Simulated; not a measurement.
Crystal: HfB.

```
CELL_PARAMETERS angstrom
0.00000 2.31000 2.31000
2.31000 0.00000 2.31000
2.31000 2.31000 0.00000
ATOMIC_POSITIONS crystal
Hf 0.50000 0.50000 0.50000
B 0.00000 0.00000 0.00000
```

Base run:

| Property | Result |
| --- | --- |
| Program | unnamed code |
| Functional | PBE |
| Potentials or basis | all-electron LAPW, scalar-relativistic |
| Cutoff | 282 eV (chosen from the basis error) |
| Basis error allowed | 0.001 eV/atom |
| k mesh | 10 × 10 × 10 |
| Occupations | fermi-dirac, width 0.05 eV |
| Spin | no spin polarisation |

Its results: pressure 29.6 GPa.

The run is repeated on the same cell with these changes: functional from PBE to LDA. What comes out?

Pressure 18.0 GPa.

LDA binds more tightly than PBE, so the same cell stands under less pressure.

Caveats: the pressure on the cell as given is tens of GPa (some runs).

Cost: of two timed runs behind this (inputs of 2 atoms), the shorter took 8.9 s of wall time and the longer 16 s, on one thread of AMD EPYC 7R43 (Zen 3) or Intel Xeon Platinum 8488C (Sapphire Rapids). The hosts were shared with other jobs. The program was a development build.
